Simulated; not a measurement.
**PIr2: response to strain**

PIr2 is deformed so: equal xy, yz and zx engineering shear strains of +1 %. What stress and forces result, by LAPW, PAW and all-electron datasets made for the crystal?

Method: DFT LDA, scalar-relativistic.

### 1 Starting point

The structure is cubic, space group Fm-3m (No. 225). The conventional cell has a = 5.535 Å, b = 5.535 Å, c = 5.535 Å, α = 90.00°, β = 90.00°, γ = 90.00°. Around P (site symmetry m-3m) lie 8 Ir at 2.40 Å. Around Ir (site symmetry -43m) lie 4 P at 2.40 Å.

Structure file:

```xyz
3
Lattice="0.0000 2.7675 2.7675 2.7675 0.0000 2.7675 2.7675 2.7675 0.0000" Properties=species:S:1:pos:R:3 pbc="T T T"
P     0.0000    0.0000    0.0000
Ir    1.3837    1.3838    1.3838
Ir    4.1512    4.1513    4.1513
```

Atoms are numbered in the order of the input: P1, Ir2, Ir3.

### 2 The deformed structure

Space group Fm-3m before, R-3m after.

### 3 LAPW, all electrons

input.yaml

```yaml
crystal:
  lattice:
    - [0.027675, 2.7813375, 2.7813375]
    - [2.7813375, 0.027675, 2.7813375]
    - [2.7813375, 2.7813375, 0.027675]
  atoms:
    - { symbol: P, position: [0.0, 0.0, 0.0] }
    - { symbol: Ir, position: [0.25, 0.25, 0.25] }
    - { symbol: Ir, position: [0.75, 0.75, 0.75] }
kpoints:
  mp_grid: { grid: [11, 11, 11] }
  band_path:
    path:
      - [0.0, 0.0, 0.0]
      - [0.5, 0.5, 0.5]
      - [0.247543133, 0.5, 0.752456867]
      - [-0.247543133, 0.247543133, 0.5]
      - [0.0, 0.0, 0.5]
      - [0.0, 0.0, 0.0]
      - [-0.3737715665, 0.0, 0.3737715665]
      - [0.0, 0.3737715665, 0.6262284335]
      - [0.0, 0.5, 0.5]
    npoints: 5
scf:
  occupations: { method: fermi_dirac, width: 0.05 }
hamiltonian:
  xc: lda
  pseudopotentials: { kind: all_electron, lapw: { basis_error: 0.001 } }
output:
  forces: true
  stress: true
  eigenvalues: true
```

On the command line:

```
$ dft run input.yaml --threads 1 --pin off --max-ram 4096MiB --backend cpu --events-out ev --progress --plain --runs-dir out
```

The log of the run (excerpt; [...] marks lines left out):

```text
LAPW: plane waves up to 8.732 Å⁻¹, error target 1.0e-3 eV per atom; small_component_spin mean_spin; P in spheres of 1.046 Å, 13 of its electrons in bands, Dirac shells []; Ir in spheres of 1.343 Å, 41 of its electrons in bands, Dirac shells []
[...]
Pseudopotentials: kind: all_electron
Pseudopotential: P, LAPW, valence charge 13, Koelling and Harmon's equation, gaussian nucleus
Pseudopotential: Ir, LAPW, valence charge 41, Koelling and Harmon's equation, gaussian nucleus
Functional definition: SPW92
[...]
Crystal: 3 atoms, lattice volume = 42.390 Å³
Basis set: ecut = 290.48378773188847 eV, 495 PW (Γ), exchange–correlation at level 2
Bands: 57, of which v1, the nominal top of the filled ones, is band 48 counted from 1 (47 counted from 0)
Symmetry: 12 space group operations
Space group: R-3m (ITA 166), of the structure as read, at distance tolerance 3.5e-5 Å
k-points: 146 of 1331
[...]
SCF iter   1: F=—  HF=-978789.340829 eV  |F-HF|=—  |Δ(HF+E_count)|=         —  Δρ=2.86e-2  dr2=2.61e-1  ethr=2.74e-4  ⟨swp⟩=2.8  Hψ=52466  notcnv=0
[...]
the basis was enlarged: its passes take 758.7 KiB over the memory plan, 1 of 1 planned eigensolver slots
[...]
SCF iter  10: F=-978789.148490 eV  HF=-978789.148490 eV  |F-HF|=9.31e-9  |Δ(HF+E_count)|=   4.54e-9  Δρ=8.94e-6  dr2=2.56e-8  ethr=1.80e-10  ⟨swp⟩=2.4  Hψ=23949  notcnv=0
[...]
NSCF: frozen V_eff on 41 k-points
SCF converged after 10 iterations
Free energy (F): -978789.148490 eV
[...]
E sigma→0 (E₀):  -978789.145625 eV
Entropy (-TS):   -0.005729 eV (-1.910 meV/atom)
Fermi energy:    25.058783 eV
[...]
--- Forces (eV/Å), atoms counted from 1 ---
  atom   1  P     -0.00000000     0.00000000     0.00000000
  atom   2  Ir    -0.02052702    -0.02052702    -0.02052702
  atom   3  Ir     0.02052702     0.02052702     0.02052702
[...]
--- Stress (GPa, compression-positive) ---
       -4.725085      -0.466709      -0.466709
       -0.466709      -4.725085      -0.466709
       -0.466709      -0.466709      -4.725085
  P = ⅓ Tr σ = -4.7251 GPa (-47.251 kbar)
--- Band table (eV; the first three rows and the last of 146) ---
[...]
```

Run time: 1.8 min. Hardware: 1 thread of Intel Xeon Platinum 8488C (Sapphire Rapids), shared host; peak memory 1 GiB.

Result: pressure -4.73 GPa; no gap; largest force 0.036 eV/Å.

### 4 PAW on the default files

input.yaml

```yaml
crystal:
  lattice:
    - [0.027675, 2.7813375, 2.7813375]
    - [2.7813375, 0.027675, 2.7813375]
    - [2.7813375, 2.7813375, 0.027675]
  atoms:
    - { symbol: P, position: [0.0, 0.0, 0.0] }
    - { symbol: Ir, position: [0.25, 0.25, 0.25] }
    - { symbol: Ir, position: [0.75, 0.75, 0.75] }
kpoints:
  mp_grid: { grid: [11, 11, 11] }
scf:
  occupations: { method: fermi_dirac, width: 0.05 }
hamiltonian:
  xc: lda
  pseudopotentials: { kind: paw }
output:
  forces: true
  stress: true
  eigenvalues: true
  efg: { contact_densities: true }
  write_density: true
  write_potential: true
  elf: true
  volumetric_format: npy
```

On the command line:

```
$ dft run input.yaml --threads 1 --pin off --max-ram 4096MiB --backend cpu --events-out ev --progress --plain --runs-dir out
```

The log of the run:

```text
Ir: output.efg is read without spin–orbit coupling, which moves field gradients at and beside such atoms by some per cent and up to a factor of two; PAW files take it under magnetization.noncollinear and magnetization.spin_orbit
Engine: dft
Pseudopotentials: kind: paw
Pseudopotential: P, paw, valence charge 5, recommended cutoff 420 eV (normal)
Pseudopotential: Ir, paw, valence charge 17, recommended cutoff 420 eV (normal)
[... 1 set-up line as earlier in the session ...]
  exchange = slater_x
  correlation = pw_c
Crystal: 3 atoms, lattice volume = 42.390 Å³
Basis set: ecut = 420 eV, 869 PW (Γ)
Bands: 24, of which v1, the nominal top of the filled ones, is band 20 counted from 1 (19 counted from 0)
[... 2 set-up lines as earlier in the session ...]
k-points: 146 of 1331
Non-local potential: P, projectors of the file, l = 0: 2, l = 1: 2, l = 2: 2
Non-local potential: Ir, projectors of the file, l = 0: 3, l = 1: 2, l = 2: 2, l = 3: 1
PAW form: soft (Blöchl's): semilocal exchange-correlation on the pseudo side does not see the compensation charge
PAW frozen core: P, regenerated for the run's functional, and the local potential with it (the file was generated under x = pbe(κ = 0.804, μ = 0.2195149727645171), c = pbe(β = 0.06672455060314922))
PAW frozen core: Ir, regenerated for the run's functional, and the local potential with it (the file was generated under x = pbe(κ = 0.804, μ = 0.2195149727645171), c = pbe(β = 0.06672455060314922))
PAW one-centre angular grid: P, 110 points (default); XC on 64 Gauss nodes
PAW one-centre angular grid: Ir, 590 points (default); XC on 64 Gauss nodes
Initial density: superposition of atomic densities (neutral atoms: chi_scale 0, normalization atom), corrected by the library's trained network
Initial wavefunctions: pseudopotential atomic-orbital guess
Functional: x = slater, c = lda
SCF iter   1: F=—  HF=-24054.074854 eV  |F-HF|=—  |Δ(HF+E_count)|=         —  Δρ=6.17e-3  dr2=7.58e-3  ethr=1.77e-3  ⟨swp⟩=5.8  Hψ=15341  notcnv=0
preconditioner: auto → Kerker (q_TF=auto, 2.691 Å⁻¹)  [metal: Δε(μ)=0.020 eV  Ē_g=8.550 eV  σ=0.050 eV  W_gap=0.10  n_scr=14 (ndim 8)  ℏωp=27.4 eV  f_vac=0.002  D(μ)=0.68/eV (n_scr^D=0)]
SCF iter   2: F=—  HF=-24054.074204 eV  |F-HF|=—  |Δ(HF+E_count)|=   6.50e-4  Δρ=3.37e-3  dr2=1.97e-3  ethr=1.94e-5  ⟨swp⟩=2.1  Hψ=5833  notcnv=0
SCF iter   3: F=—  HF=-24054.073879 eV  |F-HF|=—  |Δ(HF+E_count)|=   3.25e-4  Δρ=4.62e-4  dr2=8.64e-5  ethr=5.05e-6  ⟨swp⟩=1.8  Hψ=4744  notcnv=0
SCF iter   4: F=—  HF=-24054.073857 eV  |F-HF|=—  |Δ(HF+E_count)|=   2.22e-5  Δρ=1.30e-4  dr2=4.26e-6  ethr=2.22e-7  ⟨swp⟩=2.3  Hψ=4859  notcnv=0
iter 5 did not close the SCF: its close was put off for the readings that it lacked (scf_convergence_deferred on its scf_iter line)
SCF iter   5: F=-24054.073856 eV  HF=-24054.073856 eV  |F-HF|=1.41e-9  |Δ(HF+E_count)|=   8.11e-7  Δρ=9.89e-6  dr2=2.23e-8  ethr=1.09e-8  ⟨swp⟩=2.3  Hψ=4828  notcnv=0
SCF iter   6: F=-24054.073856 eV  HF=-24054.073856 eV  |F-HF|=2.95e-10  |Δ(HF+E_count)|=   6.94e-9  Δρ=1.94e-6  dr2=1.60e-9  ethr=5.71e-11  ⟨swp⟩=6.2  Hψ=21814  notcnv=0
SCF 1 converged in 6 iterations: F = -24054.073856 eV  dr2 = 1.60e-9
SCF converged after 6 iterations
Free energy (F): -24054.073856 eV
Harris-Foulkes:  -24054.073856 eV  (|F-HF|=2.95e-10)
Internal energy: -24054.068126 eV  (E = F + TS)
E sigma→0 (E₀):  -24054.070991 eV
Entropy (-TS):   -0.005730 eV (-1.910 meV/atom)
Fermi energy:    20.468555 eV
--- Per-component energies (eV) ---
  E_band       = -271.030034
  E_kinetic    = 1331.700896
  E_local      = -2883.720750  (includes V_loc(G=0)·N_el)
  E_nonlocal   = 192.983149
  E_hartree    = 1120.412542
  E_xc         = -598.377148
  E_vxc        = -666.396691  (∫ρ·V_xc dr)
  E_paw        = -18447.670838  (= ΣΔE_a)
  E_vpaw       = -486.420447  (= ΣTr[D̂ρ^β])
  E_aug_tail   = 0.000104  (compensation charges beyond the density's cutoff)
  E_ewald      = -4770.336638
  E_core_change = 0.940556  (= ΣΔE_core)
  E_smearing   = -0.005730  (= −TS)
  E_closure    = 0.000000  (closes the sum)
  Σ components = -24054.073856   (vs F -24054.073856, Δ=0.00e0)
--- Forces (eV/Å), atoms counted from 1 ---
  atom   1  P      0.00000000     0.00000000     0.00000000
  atom   2  Ir    -0.01989920    -0.01989920    -0.01989920
  atom   3  Ir     0.01989920     0.01989920     0.01989920
  max |Σ_I F_I| component: 1.04e-17 eV/Å
--- Stress (GPa, compression-positive) ---
       -4.792117      -0.463230      -0.463230
       -0.463230      -4.792117      -0.463230
       -0.463230      -0.463230      -4.792117
  P = ⅓ Tr σ = -4.7921 GPa (-47.921 kbar)
--- PAW observables at the nuclei: V_zz in 10²¹ V/m², potentials from the cell's mean, atoms counted from 1 ---
  atom   1  P  V_zz =    +0.591179   η = 0.0000   by run symmetry: allowed
            electrostatic potential = -1508.449905 V   contact ρ = 15873.796903 e/Å³
  atom   2  Ir V_zz =    -0.711675   η = 0.0000   by run symmetry: allowed
            electrostatic potential = -15792.520582 V   contact ρ = 11123672.818379 e/Å³
  atom   3  Ir V_zz =    -0.711675   η = 0.0000   by run symmetry: allowed
            electrostatic potential = -15792.520582 V   contact ρ = 11123672.818379 e/Å³
--- Band table (eV; the first three rows and the last of 146) ---
  k-point 0: bands = ["-71.8429", "-71.7912", "-28.8392", "-28.8392", "-28.8281", "-28.5590", "-28.5590", "-28.5358", "5.9434", "12.8147", "12.8344", "12.8344", "14.4436", "14.4436", "19.8355", "19.8355", "19.9265", "20.7648", "22.0205", "22.0205", "24.7599", "24.8422", "24.8422", "25.1849"]
  k-point 1: bands = ["-71.8419", "-71.7922", "-28.8345", "-28.8339", "-28.8225", "-28.5659", "-28.5650", "-28.5421", "6.0509", "12.7849", "12.8883", "12.9051", "14.5350", "14.5385", "19.6105", "19.6983", "19.7807", "21.0323", "21.5653", "21.5940", "24.0316", "24.6605", "24.7445", "25.5359"]
  k-point 2: bands = ["-71.8388", "-71.7953", "-28.8205", "-28.8181", "-28.8061", "-28.5855", "-28.5824", "-28.5604", "6.3539", "12.6846", "13.0927", "13.1079", "14.8075", "14.8209", "19.0377", "19.2985", "19.3550", "20.6410", "20.6986", "21.7340", "22.3418", "24.6453", "24.7116", "25.8634"]
  k-point 145: bands = ["-71.8182", "-71.8159", "-28.7801", "-28.7329", "-28.7286", "-28.6726", "-28.6665", "-28.6201", "7.5643", "12.6401", "13.8810", "14.0565", "16.3284", "16.6810", "17.0667", "17.3019", "17.7260", "18.0376", "18.0709", "18.5055", "23.8167", "24.5040", "25.0758", "28.0879"]
```

Run time: 7.5 s. Hardware: 1 thread of Intel Xeon Platinum 8488C (Sapphire Rapids), shared host; peak memory 0.51 GiB.

In short: pressure -4.79 GPa; no gap; largest force 0.034 eV/Å; Vzz P1 0.59 (η = 0.00), Ir2 -0.71 (η = 0.00) (10²¹ V/m²).

The fields are shown in the conventional cell of this run's space group, carried over from its grid by interpolation.

Density in a lattice plane of the grid's cell (edges 3.89 and 9.68 Å, at 0.000 of the third edge), which holds P and Ir.

Ten even steps from ' ' (0.03 e/Å³) to '@' (9.01 e/Å³):
```
                    
                    
..                  
##==..          ..==
@@%%::          ::%%
##==..          ..==
..                  
                    
                    
                    
                    
                    
..                  
##==..          ..==
@@%%::          ::%%
##==..          ..==
..                  
                    
                    
                    
```
Columns run along the first of these edges and rows up along the second, over one cell in 10 and 20 even steps from the bottom left corner. Atoms in the plane (fractional): P at (0.00, 0.00), Ir at (1.00, 0.25), Ir at (0.00, 0.75).

ELF in the same plane.

Ten even steps from '0' (0.01) to '9' (0.70):
```
3695333596
9853333358
6433333334
9953323359
4973333379
9954666459
5435676534
2233454332
0113343311
0013454310
0113343311
2233454332
5435676534
9954666459
4973333379
9953323359
6433333334
9853333358
3695333596
0097444790
```
Columns run along the first of these edges and rows up along the second, over one cell in 10 and 20 even steps from the bottom left corner. Atoms in the plane (fractional): P at (0.00, 0.00), Ir at (1.00, 0.25), Ir at (0.00, 0.75).

Both are smooth fields of the valence electrons: close to the nuclei they are not physical.

Outside the cores ELF peaks at 0.73 on the P–Ir line, 0.8 Å from P; 0.72 in the shell around P, 0.8 Å from P.

### 5 Datasets made for this crystal

Changes to input.yaml since step 4:

```diff
@@ -15,3 +15,3 @@
   xc: lda
-  pseudopotentials: { kind: paw }
+  pseudopotentials: { kind: all_electron, datasets: crystal }
 output:
@@ -21,5 +21 @@
   efg: { contact_densities: true }
-  write_density: true
-  write_potential: true
-  elf: true
-  volumetric_format: npy
```

On the command line:

```
$ dft run input.yaml --threads 1 --pin off --max-ram 4096MiB --backend cpu --events-out ev --progress --plain --runs-dir out
```

The log of the run (excerpt; [...] marks lines left out):

```text
[...]
band count auto-derived: 25 (N_el = 39.0; filled up to band 20; 24 by the electrons, moments and atoms)
Ir: output.efg is read without spin–orbit coupling, which moves field gradients at and beside such atoms by some per cent and up to a factor of two; PAW files take it under magnetization.noncollinear and magnetization.spin_orbit
[...]
[... 1 set-up line as earlier in the session ...]
Pseudopotential: P, paw, valence charge 13, recommended cutoff 280 eV (normal), Koelling and Harmon's equation, gaussian nucleus
Pseudopotential: Ir, paw, valence charge 17, recommended cutoff 280 eV (normal), Koelling and Harmon's equation, gaussian nucleus
[... 1 set-up line as earlier in the session ...]
[...]
Crystal: 3 atoms, lattice volume = 42.390 Å³
Basis set: ecut = 280 eV, 459 PW (Γ)
Bands: 25, of which v1, the nominal top of the filled ones, is band 20 counted from 1 (19 counted from 0)
[... 1 set-up line as earlier in the session ...]
[...]
  atom   3  Ir     0.02051250     0.02051250     0.02051250
[...]
--- Stress (GPa, compression-positive) ---
       -4.727808      -0.466472      -0.466472
       -0.466472      -4.727808      -0.466472
       -0.466472      -0.466472      -4.727808
  P = ⅓ Tr σ = -4.7278 GPa (-47.278 kbar)
  It holds what live shells' own plane waves past their cutoff add
--- PAW observables at the nuclei: V_zz in 10²¹ V/m², potentials from the cell's mean, atoms counted from 1 ---
  atom   1  P  V_zz =    +0.587756   η = 0.0000   by run symmetry: allowed
            electrostatic potential = -1505.522556 V   contact ρ = 15886.491240 e/Å³
  atom   2  Ir V_zz =    -0.741849   η = 0.0000   by run symmetry: allowed
            electrostatic potential = -15785.995481 V   contact ρ = 11117096.649358 e/Å³
  atom   3  Ir V_zz =    -0.741849   η = 0.0000   by run symmetry: allowed
            electrostatic potential = -15785.995481 V   contact ρ = 11117096.649358 e/Å³
--- Band table (eV; the first three rows and the last of 146) ---
[... band rows left out ...]
[...]
```

It took 33 s on 1 thread of Intel Xeon Platinum 8488C (Sapphire Rapids), shared host; peak memory 0.92 GiB.

Result: pressure -4.73 GPa; no gap; largest force 0.036 eV/Å; Vzz P1 0.59 (η = 0.00), Ir2 -0.74 (η = 0.00) (10²¹ V/m²).

### 6 Stress and forces compared

Stress (GPa, compression positive):

| method | xx | yy | zz | yz | xz | xy |
| --- | --- | --- | --- | --- | --- | --- |
| LAPW | -4.73 | -4.73 | -4.73 | -0.47 | -0.47 | -0.47 |
| PAW | -4.79 | -4.79 | -4.79 | -0.46 | -0.46 | -0.46 |
| crystal datasets | -4.73 | -4.73 | -4.73 | -0.47 | -0.47 | -0.47 |

Forces (eV/Å):

| atom | LAPW x | LAPW y | LAPW z | PAW x | PAW y | PAW z | crystal datasets x | crystal datasets y | crystal datasets z |
| --- | --- | --- | --- | --- | --- | --- | --- | --- | --- |
| P1 | 0.000 | 0.000 | 0.000 | 0.000 | 0.000 | 0.000 | 0.000 | 0.000 | 0.000 |
| Ir2 | -0.021 | -0.021 | -0.021 | -0.020 | -0.020 | -0.020 | -0.021 | -0.021 | -0.021 |
| Ir3 | 0.021 | 0.021 | 0.021 | 0.020 | 0.020 | 0.020 | 0.021 | 0.021 | 0.021 |

| method | pressure (GPa) | largest force (eV/Å) | Vzz P1 (10²¹ V/m²) | Vzz Ir2 (10²¹ V/m²) | SCF cycles, by the record's count |
| --- | --- | --- | --- | --- | --- |
| LAPW | -4.73 | 0.036 | – | – | 10 |
| PAW | -4.79 | 0.034 | 0.59 | -0.71 | 6 |
| crystal datasets | -4.73 | 0.036 | 0.59 | -0.74 | 10 |

### 7 Outcome

| quantity | value |
| --- | --- |
| pressure | LAPW -4.73, PAW -4.79, crystal datasets -4.73 GPa |
| largest shear or deviatoric stress (LAPW) | 0.47 GPa |

In words: The largest part of the stress beyond the pressure is 0.47 GPa in size; the atoms are carried along and not relaxed. No run of the undeformed cell stands beside it, so pressure and stress hold what the given cell had before the change, as far as its symmetry allows. PAW: stress within 0.07 GPa of LAPW, forces within 1 meV/Å. Crystal datasets: stress within 0.01 GPa of LAPW, forces within 1 meV/Å. Spin-orbit coupling is left out, though the cell holds Ir; in elements this heavy it can shift bands and gaps by tenths of an eV.
